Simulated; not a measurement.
# CaCo2As2 (I4/mmm): seeking the equilibrium cell

Where does the pressure of CaCo2As2 (I4/mmm) vanish?

Computed with an electronic-structure code (DFT PBE, scalar-relativistic, plane waves, PAW, unless a step's input says otherwise).

## Step 1: The structure to begin with

The structure is tetragonal, space group I4/mmm (No. 139). The conventional cell has a = 4.009 Å, b = 4.009 Å, c = 10.094 Å, α = 90.00°, β = 90.00°, γ = 90.00°. Ca (site symmetry 4/mmm) has 8 As at 3.15 Å and 8 Co at 3.22 Å as nearest neighbours. Around Co (site symmetry -4m2) lie 4 As at 2.31 Å. As (site symmetry 4mm) has 4 Co at 2.31 Å and 1 As at 2.76 Å and 4 Ca at 3.15 Å as nearest neighbours.

Structure file:

```xyz
5
Lattice="-2.0044 2.0044 5.0470 2.0044 -2.0044 5.0470 2.0044 2.0044 -5.0470" Properties=species:S:1:pos:R:3 pbc="T T T"
Ca    0.0000    0.0000    0.0000
Co    0.0000    2.0044    2.5235
Co    2.0044    0.0000    2.5235
As    0.0000    0.0000    3.6690
As    0.0000    0.0000    6.4250
```

Starting moments: Co 1.50 μB.

## Step 2: First run, at the start cell

The input, input.yaml:

```yaml
crystal:
  lattice:
    - [-2.0043614094, 2.0043614094, 5.0470084001]
    - [2.0043614094, -2.0043614094, 5.0470084001]
    - [2.0043614094, 2.0043614094, -5.0470084001]
  atoms:
    - { symbol: Ca, position: [0.0, 0.0, 0.0] }
    - { symbol: Co, position: [0.75, 0.25, 0.5], spin: 1.5 }
    - { symbol: Co, position: [0.25, 0.75, 0.5], spin: 1.5 }
    - { symbol: As, position: [0.36348384, 0.36348384, 0.0] }
    - { symbol: As, position: [0.63651616, 0.63651616, 0.0] }
basis:
  ecutwfc: 420
  ecutrho_ratio: 4
kpoints:
  mp_grid: { grid: [14, 14, 14] }
hamiltonian:
  xc: pbe
scf:
  occupations: { method: gaussian, width: 0.05 }
output:
  forces: true
  stress: true
  eigenvalues: true
  populations: true
magnetization:
  spin_polarized: true
relax:
  f_tol: 0.01
  max_steps: 60
  cell: { stress_tol: 0.04 }
```

The run is started by

```bash
$ dft run input.yaml --threads 4 --pin off --max-ram 10240MiB --backend cpu --events-out ev --progress --plain --runs-dir out
```

Output:

```text
Warning: RAYON_NUM_THREADS=4 ignored (pool sized by the plan → 4); use --threads N
basis.fft_grid_basis auto: the FFT boxes are laid along the combinations [[1, 0, 1], [0, 1, 1], [0, 0, 1]] of the cell's own vectors, 4.009, 4.009 and 5.789 Å long. The dense box has 27×27×40 points. Along the cell's own vectors, as sized, it would have 40×40×40, 2.19 times as many. Of the 16 symmetry operations that the crystal satisfies within crystal.symmetry.tolerance (time reversal apart; of a slab, those that keep its plane) the dense box along the cell's own vectors carries 16, and the one as laid loses 12 of those. basis.fft_grid_basis: typed keeps the cell's own vectors: state it where this run's energies or levels are differenced outside the engine with another run's, or held beside a run that keeps those vectors.
Engine: dft, x86_64-unknown-linux-gnu
Pseudopotentials: kind: paw
Pseudopotential: Ca, paw, valence charge 10, recommended cutoff 420 eV (normal), Ca.paw
Pseudopotential: Co, paw, valence charge 17, recommended cutoff 420 eV (normal), Co.paw
Pseudopotential: As, paw, valence charge 15, recommended cutoff 420 eV (normal), As.paw
Functional definition: PBE
  parameter kappa = 0.804
  parameter beta = 0.06672455060314922
  exchange = pbe_x(kappa = kappa, mu = beta*pi^2/3)
  correlation = pbe_c(beta = beta)
Crystal: 5 atoms, lattice volume = 81.105 Å³
Basis set: ecut = 420 eV, 1605 PW (Γ), FFT grids on a1+a3, a2+a3, a3, exchange–correlation on 54×54×80 points (8 copies of the dense FFT grid, shifted against one another)
Bands: 47, of which v1, the nominal top of the filled ones, is band 37 counted from 1 (36 counted from 0)
Symmetry: 16 space group operations
Space group: I4/mmm (ITA 139), of the structure as read, at distance tolerance 4.3e-5 Å
Magnetic group: BNS 139.531 (UNI 1191), of the structure as read, at distance tolerance 4.3e-5 Å
k-points: 244 of 2744
Non-local potential: Ca, projectors of the file, l = 0: 3, l = 1: 2, l = 2: 2
Non-local potential: Co, projectors of the file, l = 0: 3, l = 1: 2, l = 2: 3, l = 3: 1
Non-local potential: As, projectors of the file, l = 0: 2, l = 1: 2, l = 2: 3, l = 3: 1
PAW form: soft (Blöchl's): semilocal exchange-correlation on the pseudo side does not see the compensation charge
PAW one-centre angular grid: Ca, 110 points (default); XC on 64 Gauss nodes
PAW one-centre angular grid: Co, 590 points (default); XC on 64 Gauss nodes
PAW one-centre angular grid: As, 590 points (default); XC on 64 Gauss nodes
Initial density: superposition of atomic densities (chi_scale 0.1, normalization cell, long waves kept (reshape's long-wave potential 0.00 eV rms))
Starting moments: Σ|m| = 3 μB on 2 of 5 sites
Initial wavefunctions: pseudopotential atomic-orbital guess
Functional: x = pbe(κ = 0.804, μ = 0.2195149727645171), c = pbe(β = 0.06672455060314922)
SCF iter   1: F=—  HF=-21784.197634 eV  |F-HF|=—  |Δ(HF+E_count)|=         —  Δρ=6.09e-2 (↑6.09e-2 ↓5.96e-2)  dr2=1.02e1  dr2_m=4.84e-2  M=2.496 μB ∫|m|=2.902 μB  β_m=0.30  ethr=3.10e-3  ⟨swp⟩=7.9  Hψ=94944  notcnv=0  defer=29
Mixer restart at iter 1: flushing history
preconditioner: auto → Kerker (q_TF=auto, 2.687 Å⁻¹)  [metal: Δε(μ)=0.000 eV  Ē_g=10.053 eV  σ=0.050 eV  W_gap=0.00  n_scr=32 (ndim 8)  ℏωp=24.7 eV  f_vac=0.000  D(μ)=5.13/eV (n_scr^D=52)]
spin=Collinear: Kerker preconditioning applied to the charge; magnetization (m = ρ↑ − ρ↓) channel mixes plain (no charge-response kernel on spin).
SCF iter   2: F=—  HF=-21781.266112 eV  |F-HF|=—  |Δ(HF+E_count)|=    2.93e0  Δρ=1.89e-2 (↑1.52e-2 ↓1.89e-2)  dr2=1.07e0  dr2_m=5.30e-2  M=2.377 μB ∫|m|=2.721 μB  β_m=0.31  ethr=3.10e-3  ⟨swp⟩=2.7  Hψ=36864  notcnv=0  defer=1549
SCF iter   3: F=—  HF=-21782.175427 eV  |F-HF|=—  |Δ(HF+E_count)|=   9.09e-1  Δρ=2.19e-2 (↑1.08e-2 ↓2.19e-2)  dr2=6.66e-1  dr2_m=8.85e-2  M=2.234 μB ∫|m|=2.556 μB  β_m=0.54  ethr=1.45e-3  ⟨swp⟩=2.0  Hψ=29494  notcnv=0  defer=1632
SCF iter   4: F=—  HF=-21783.972922 eV  |F-HF|=—  |Δ(HF+E_count)|=    1.80e0  Δρ=2.89e-2 (↑5.68e-3 ↓2.89e-2)  dr2=9.44e-1  dr2_m=1.28e-1  M=1.899 μB ∫|m|=2.166 μB  β_m=0.50  ethr=9.00e-4  ⟨swp⟩=2.9  Hψ=34442  notcnv=0  defer=1632
SCF iter   5: F=-21784.087810 eV  HF=-21784.514645 eV  |F-HF|=4.27e-1  |Δ(HF+E_count)|=   5.42e-1  Δρ=2.74e-2 (↑2.74e-2 ↓9.25e-3)  dr2=4.06e-1  dr2_m=7.79e-2  M=1.637 μB ∫|m|=1.870 μB  β_m=0.61  ethr=9.00e-4  ⟨swp⟩=3.0  Hψ=51104  notcnv=0  defer=1642
SCF iter   6: F=-21784.304481 eV  HF=-21784.375446 eV  |F-HF|=7.10e-2  |Δ(HF+E_count)|=   1.39e-1  Δρ=9.10e-3 (↑4.32e-3 ↓9.10e-3)  dr2=9.25e-2  dr2_m=2.95e-2  M=1.510 μB ∫|m|=1.695 μB  β_m=0.69  ethr=5.48e-4  ⟨swp⟩=2.4  Hψ=46409  notcnv=0  defer=1613
SCF iter   7: F=-21784.358895 eV  HF=-21784.407058 eV  |F-HF|=4.82e-2  |Δ(HF+E_count)|=         —  Δρ=1.34e-2 (↑1.34e-2 ↓1.68e-3)  dr2=9.64e-2  dr2_m=3.01e-2  M=1.380 μB ∫|m|=1.541 μB  β_m=0.69  ethr=1.25e-4  ⟨swp⟩=2.1  Hψ=31864  notcnv=0  defer=1604
Mixer restart at iter 7: flushing history
SCF iter   8: F=—  HF=-21784.436471 eV  |F-HF|=—  |Δ(HF+E_count)|=   2.94e-2  Δρ=7.69e-3 (↑3.57e-3 ↓7.69e-3)  dr2=4.90e-2  dr2_m=3.54e-3  M=1.384 μB ∫|m|=1.526 μB  β_m=0.61  ethr=1.25e-4  ⟨swp⟩=2.6  Hψ=46829  notcnv=0  defer=1600
SCF iter   9: F=—  HF=-21784.417496 eV  |F-HF|=—  |Δ(HF+E_count)|=   1.90e-2  Δρ=4.03e-3 (↑4.03e-3 ↓5.23e-4)  dr2=1.15e-2  dr2_m=2.58e-3  M=1.368 μB ∫|m|=1.510 μB  β_m=0.65  ethr=6.62e-5  ⟨swp⟩=2.1  Hψ=46447  notcnv=0  defer=1488
SCF iter  10: F=—  HF=-21784.417397 eV  |F-HF|=—  |Δ(HF+E_count)|=   9.88e-5  Δρ=1.79e-3 (↑1.79e-3 ↓4.64e-4)  dr2=1.17e-3  dr2_m=8.99e-4  M=1.365 μB ∫|m|=1.502 μB  β_m=0.76  ethr=1.55e-5  ⟨swp⟩=2.0  Hψ=25834  notcnv=0  defer=1489
SCF iter  11: F=—  HF=-21784.417394 eV  |F-HF|=—  |Δ(HF+E_count)|=   3.18e-6  Δρ=6.76e-4 (↑1.48e-4 ↓6.76e-4)  dr2=2.55e-4  dr2_m=1.17e-4  M=1.362 μB ∫|m|=1.495 μB  β_m=0.88  ethr=1.58e-6  ⟨swp⟩=2.1  Hψ=33945  notcnv=0  defer=1489
SCF iter  12: F=—  HF=-21784.417359 eV  |F-HF|=—  |Δ(HF+E_count)|=   3.52e-5  Δρ=2.45e-4 (↑8.01e-5 ↓2.45e-4)  dr2=3.38e-5  dr2_m=1.80e-5  M=1.361 μB ∫|m|=1.492 μB  β_m=0.86  ethr=3.44e-7  ⟨swp⟩=1.5  Hψ=24239  notcnv=0  defer=1489
SCF iter  13: F=—  HF=-21784.417352 eV  |F-HF|=—  |Δ(HF+E_count)|=   6.10e-6  Δρ=5.40e-5 (↑1.21e-5 ↓5.40e-5)  dr2=3.73e-6  dr2_m=4.39e-7  M=1.360 μB ∫|m|=1.491 μB  β_m=0.87  ethr=4.56e-8  ⟨swp⟩=1.5  Hψ=24482  notcnv=0  defer=1489
SCF iter  14: F=—  HF=-21784.417352 eV  |F-HF|=—  |Δ(HF+E_count)|=   4.65e-7  Δρ=1.10e-5 (↑8.61e-6 ↓1.10e-5)  dr2=3.14e-7  dr2_m=1.36e-9  M=1.360 μB ∫|m|=1.491 μB  β_m=0.75  ethr=5.04e-9  ⟨swp⟩=2.0  Hψ=29730  notcnv=0  defer=1489
SCF iter  15: F=—  HF=-21784.417352 eV  |F-HF|=—  |Δ(HF+E_count)|=   4.45e-8  Δρ=2.35e-6 (↑1.79e-6 ↓2.35e-6)  dr2=1.47e-8  dr2_m=2.22e-10  M=1.359 μB ∫|m|=1.491 μB  β_m=0.75  ethr=4.24e-10  ⟨swp⟩=2.0  Hψ=36130  notcnv=0  defer=1489
SCF iter  16: F=-21784.417352 eV  HF=-21784.417352 eV  |F-HF|=6.44e-10  |Δ(HF+E_count)|=  1.31e-10  Δρ=9.19e-7 (↑6.99e-7 ↓9.19e-7)  dr2=1.86e-9  dr2_m=4.70e-11  M=1.359 μB ∫|m|=1.491 μB  ethr=1.99e-11  ⟨swp⟩=7.7  Hψ=88462  notcnv=0
at 1 of the mixer's solves, the last at iteration 4, it left a direction of its history that read negative out of its fit and stepped the other way along it
SCF 1 converged in 16 iterations: F = -21784.417352 eV  dr2 = 1.86e-9
relax step   1: F+E_penalty+E_count = -21784.41735191 eV  Δ(F+E_penalty+E_count) = +0.000e0 eV  max|allowed force component| = 3.657e-1 eV/Å  Δτ_max = 0.0000 Å  P = +2.513 GPa  Ω = 81.105 Å³  (16 SCF iters, dr2 threshold 1.00e-7 eV, accepted)
[... 17 lines left out ...]
relax step   2: F+E_penalty+E_count = -21784.43333626 eV  Δ(F+E_penalty+E_count) = -1.598e-2 eV  max|allowed force component| = 1.381e-1 eV/Å  Δτ_max = 0.0073 Å  P = +0.719 GPa  Ω = 82.279 Å³  energy of the carried Pulay correction = -4.096e-4 eV  (8 SCF iters, dr2 threshold 5.00e-7 eV, accepted)
[... 13 lines left out ...]
relax step   3: F+E_penalty+E_count = -21784.43516050 eV  Δ(F+E_penalty+E_count) = -1.824e-3 eV  max|allowed force component| = 1.316e-4 eV/Å  Δτ_max = 0.0078 Å  P = +0.053 GPa  Ω = 82.612 Å³  energy of the carried Pulay correction = -5.245e-4 eV  (8 SCF iters, dr2 threshold 5.00e-7 eV, accepted)
[... 12 lines left out ...]
relax step   4: F+E_penalty+E_count = -21784.43515062 eV  Δ(F+E_penalty+E_count) = +9.879e-6 eV  max|allowed force component| = 7.290e-4 eV/Å  Δτ_max = 0.0005 Å  P = -0.002 GPa  Ω = 82.665 Å³  energy of the carried Pulay correction = -5.429e-4 eV  (7 SCF iters, dr2 threshold 9.01e-9 eV, accepted)
[... 15 lines left out ...]
relax step   5: F+E_penalty+E_count = -21784.43574976 eV  Δ(F+E_penalty+E_count) = -5.991e-4 eV  max|allowed force component| = 5.821e-4 eV/Å  Δτ_max = 0.0000 Å  P = +0.008 GPa  Ω = 82.665 Å³  stress off target by 1.59e-2 GPa  SCF on the basis re-selected at this cell (its energy is not comparable with the rows above)  (11 SCF iters)
basis re-selected at this cell: Δ(F+E_penalty+E_count) = -5.991e-4 eV, ΔP = +0.010 GPa vs the last step (what re-selecting the basis moved, of the pressure what is left beyond the Pulay correction that the steps carried, after the strain that the cell walked since its last selection, with what the two solves' SCF thresholds leave and, on support functions, any second-order correction that the steps lacked; it is no measure of the basis error at this ecutwfc). This SCF's stress stands 1.59e-2 GPa from its target on what of the cell is left free (relax.cell.stress_tol is 4.00e-2 GPa) and its largest allowed force component is 5.82e-4 eV/Å (relax.f_tol is 1.00e-2 eV/Å): within both
SCF converged after 11 iterations
Magnetization: 1.3352 μB (37.6676 up, 36.3324 down)
Absolute magnetization: 1.4815 μB (∫|ρ↑−ρ↓|, with the PAW one-centre terms)
Spin contamination: 0.0300 ħ² per cell (⟨S²⟩ above its minimum at these occupations)
Per-site moments (μB) at R_I (Å): [(0.008396676995119283, 1.3032013709976729), (0.6606867883190832, 0.960345309989482), (0.6606867883190838, 0.960345309989482), (0.004558592392125683, 0.960345309989482), (0.0045585923921252144, 0.960345309989482)]
Free energy (F): -21784.435750 eV
Harris-Foulkes:  -21784.435750 eV  (|F-HF|=0.00e0)
Internal energy: -21784.432088 eV  (E = F + TS)
E sigma→0 (E₀):  -21784.433919 eV
Entropy (-TS):   -0.003662 eV (-0.732 meV/atom)
Fermi energy:    13.561853 eV
--- Per-component energies (eV) ---
  E_band       = -1120.416311
  E_kinetic    = 1398.329781
  E_local      = -11772.480461  (includes V_loc(G=0)·N_el)
  E_nonlocal   = -356.248596
  E_hartree    = 5473.945865
  E_xc         = -615.295242
  E_vxc        = -742.564024  (∫ρ·V_xc dr)
  E_paw        = -7569.146944  (= ΣΔE_a)
  E_vpaw       = -595.344976  (= ΣTr[D̂ρ^β])
  E_aug_tail   = 0.000136  (compensation charges beyond the density's cutoff)
  E_ewald      = -8343.536627
  E_smearing   = -0.003662  (= −TS)
  E_closure    = 0.000000  (closes the sum)
  Σ components = -21784.435750   (vs F -21784.435750, Δ=0.00e0)
--- Forces (eV/Å), atoms counted from 1 ---
  atom   1  Ca     0.00000000     0.00000000    -0.00000000
  atom   2  Co     0.00000000     0.00000000     0.00000000
  atom   3  Co     0.00000000     0.00000000     0.00000000
  atom   4  As    -0.00000000     0.00000000     0.00058207
  atom   5  As     0.00000000     0.00000000    -0.00058207
  max |Σ_I F_I| component: 8.67e-19 eV/Å
--- Stress (GPa, compression-positive) ---
        0.004083       0.000000       0.000000
        0.000000       0.004083      -0.000000
       -0.000000       0.000000       0.015858
  P = ⅓ Tr σ = 0.0080 GPa (0.080 kbar)
--- Band table (eV; the first three rows and the last of 488) ---
  k-point 0 ↑: bands = ["-81.5682", "-81.5617", "-45.0035", "-45.0035", "-44.9640", "-44.9640", "-44.6857", "-44.6775", "-27.4320", "-22.4265", "-22.4047", "-22.4047", "-22.3944", "-22.3944", "-22.3888", "-22.3443", "-22.3435", "-22.3322", "-22.3287", "-8.4778", "-8.4778", "-8.4416", "0.1712", "2.9167", "7.2508", "9.6158", "9.6158", "10.0576", "10.3587", "10.3858", "10.3858", "12.0457", "12.1328", "12.4436", "12.5843", "12.5843", "12.6423", "14.2304", "14.8585", "14.8585", "16.1217", "17.1255", "17.2624", "17.5310", "17.9878", "18.5430", "18.5430"]
[... 3 lines left out ...]
--- Relaxed structure (4 steps of the walk, 4 accepted, 1 SCFs on fresh bases) ---
  F+E_penalty+E_count = -21784.43574976 eV   max|allowed force component| = 5.821e-4 eV/Å   (the final SCF, on the basis selected at the relaxed cell)
  cell:  # Å, volume = 82.6652 Å³
    - [-2.007962503840327, 2.007962503840327, 5.125681355069256]
    - [2.007962503840327, -2.007962503840327, 5.125681355069256]
    - [2.007962503840327, 2.007962503840327, -5.125681355069256]
  atoms:
    - { symbol: Ca, position: [5.155698203144765e-20, 5.155698203144757e-20, -8.257473119347421e-35] }
    - { symbol: Co, position: [0.7500000000000001, 0.24999999999999992, 0.5000000000000001] }
    - { symbol: Co, position: [0.24999999999999992, 0.7500000000000001, 0.5000000000000001] }
    - { symbol: As, position: [0.3649321703530205, 0.3649321703530205, -1.4747215728569678e-34] }
    - { symbol: As, position: [0.6350678296469795, 0.6350678296469795, -1.6407236392029665e-34] }
--- Löwdin populations: 5 sites ---
  site symbol       q [e]    m [muB]
     0     Ca      8.4376    -0.0076
     1     Co     16.6707     0.6495
     2     Co     16.6707     0.6495
     3     As     15.6345     0.0403
     4     As     15.6345     0.0403
  spilling = 0.012865 (of n_electrons = 74.000000)
```

It took 84 s on 4 threads of Intel Xeon 6975P-C (Granite Rapids), shared host; peak memory 1.5 GiB.

Step by step:

```tsv
step	energy from step 1 (meV/atom)	largest force component (eV/Å)	pressure (GPa)	volume (Å³/atom)
1	0.0	0.366	2.51	16.221
2	-3.2	0.138	0.72	16.456
3	-3.6	0.000	0.05	16.522
4	-3.6	0.001	0.00	16.533
5	-3.7	0.001	0.01	16.533
```

Step 1 is the start. Step 5 repeats the geometry before it on a plane-wave basis chosen anew for the final cell, which shifts the energy by -0.1 meV/atom.

In short: volume 16.533 Å³/atom, pressure 0.01 GPa, metallic, moments in the atoms' spheres Co 0.66 μB.

## Step 3: Results

| quantity | value |
| --- | --- |
| volume | 16.533 Å³/atom |
| pressure | 0.01 GPa |
| conventional cell | a = 4.016 Å, b = 4.016 Å, c = 10.251 Å, α = 90.00°, β = 90.00°, γ = 90.00° |
| gap on the mesh | none (metal) |
| moments in the spheres | Co 0.66 μB |

The volume went from 16.22 to 16.53 Å³/atom (+1.9 %), where 0.01 GPa is left. Only the order of the starting moments is followed; others weren't tried in this session.
